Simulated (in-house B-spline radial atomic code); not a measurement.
**Cr: ionisation energy by several methods**

How far do functionals differ on the ionisation energy of Cr? Each run solves Cr and then the next ion ([Ar] 3d5).

Method: scalar-relativistic (X2C), several functionals, spin-polarised; spherical all-electron atom at the radial basis limit. Code: in-house B-spline radial atomic code version 1.

### Step 1. Starting point

```
element       : chromium (Z = 24)
charge        : 0
electrons     : 24
configuration : [Ar] 3d5 4s1
nucleus       : Fermi, rms radius 3.645 fm
```

Outer shells as boxes (Hund's rule):

[Ar] 3d5 4s1
```
[Ar] core
3d [↑ ][↑ ][↑ ][↑ ][↑ ]
4s [↑ ]
```

Where spins are not typed, each open shell is filled with up spins first.

### Step 2. TPSSh, a global hybrid

Settings of the run:

```ini
Z = 24
electrons = 24.0
configuration = [Ar] 3d5 4s1
hamiltonian = x2c
method = tpssh
spin_polarised = True
nucleus = fermi
rms_radius = 3.6452
mass_number = 52
atomic_mass = 51.940504714
speed_of_light = 137.035999084
```

### Step 3. B97-1, a global hybrid

The settings differ from step 2 so:

```diff
@@ -4,3 +4,3 @@
 hamiltonian = x2c
-method = tpssh
+method = b97_1
 spin_polarised = True
```

### Step 4. PBEsol, a GGA

The settings differ from step 3 so:

```diff
@@ -4,3 +4,3 @@
 hamiltonian = x2c
-method = b97_1
+method = pbesol
 spin_polarised = True
```

### Step 5. fractional-occupation HF

The settings differ from step 4 so:

```diff
@@ -4,3 +4,3 @@
 hamiltonian = x2c
-method = pbesol
+method = hf,
 spin_polarised = True
```

### Step 6. M06-2X, a global hybrid

The settings differ from step 5 so:

```diff
@@ -4,3 +4,3 @@
 hamiltonian = x2c
-method = hf,
+method = m062x
 spin_polarised = True
```

### Step 7. HSE06, a range-separated hybrid

The settings differ from step 6 so:

```diff
@@ -4,3 +4,3 @@
 hamiltonian = x2c
-method = m062x
+method = hse06
 spin_polarised = True
```

### Step 8. PW91, a GGA

The settings differ from step 7 so:

```diff
@@ -4,3 +4,3 @@
 hamiltonian = x2c
-method = hse06
+method = pw91,pw91
 spin_polarised = True
```

### Step 9. ωB97X, a range-separated hybrid

The settings differ from step 8 so:

```diff
@@ -4,3 +4,3 @@
 hamiltonian = x2c
-method = pw91,pw91
+method = wb97x
 spin_polarised = True
```

### Step 10. TPSS, a meta-GGA

The settings differ from step 9 so:

```diff
@@ -4,3 +4,3 @@
 hamiltonian = x2c
-method = wb97x
+method = tpss,tpss
 spin_polarised = True
```

The tabulated ionisation energy is 6.76651 ± 4e-05 eV (measured; NIST Atomic Spectra Database). What does each method give, and which comes nearest?

As calculated:

| method | rung | total energy (hartree) | ΔSCF (eV) | −ε highest (eV) | ΔSCF less tabulated (eV) |
| --- | --- | --- | --- | --- | --- |
| PBEsol | GGA | -1049.5050 | 7.389 | 3.740 (3d up) | +0.623 |
| PW91 | GGA | -1050.8886 | 7.456 | 3.787 (3d up) | +0.689 |
| TPSS | meta-GGA | -1050.8379 | 7.221 | 3.661 (3d up) | +0.455 |
| TPSSh | global hybrid | -1050.8175 | 7.088 | 4.277 (3d up) | +0.321 |
| B97-1 | global hybrid | -1050.6996 | 6.793 | 4.643 (4s up) | +0.027 |
| M06-2X | global hybrid | -1050.7781 | 6.599 | 5.164 (4s up) | -0.168 |
| HSE06 | range-separated hybrid | -1050.6212 | 7.114 | 4.616 (4s up) | +0.348 |
| ωB97X | range-separated hybrid | -1050.7856 | 6.507 | 6.388 (4s up) | -0.259 |
| fractional-occupation HF | Hartree-Fock | -1049.6745 | 6.004 | 6.157 (4s up) | -0.763 |

Tables give 6.76651 ± 4e-05 eV (measured; NIST Atomic Spectra Database) for the ionisation energy. B97-1 misses by +0.027 eV, the least, and fractional-occupation HF by -0.763 eV (11 %), the most. Mean absolute error by rung (exchange-only levels left out): GGA 0.66 eV, meta-GGA 0.45 eV, global hybrid 0.17 eV, range-separated hybrid 0.30 eV. Relativistic terms that these runs lack can be as large as the gaps between close methods, so the nearest may be so by luck. ΔSCF removes a 4s electron, which is not the highest level in every run, so the two columns can refer to different electrons.

**Sources of the measured values.**

From NIST Atomic Spectra Database: ionisation energy of Cr 6.76651 eV.

Run times: 9 timed runs behind this took 0.27 to 1.5 s of wall time each (median 0.41 s), on one thread (processor not recorded).
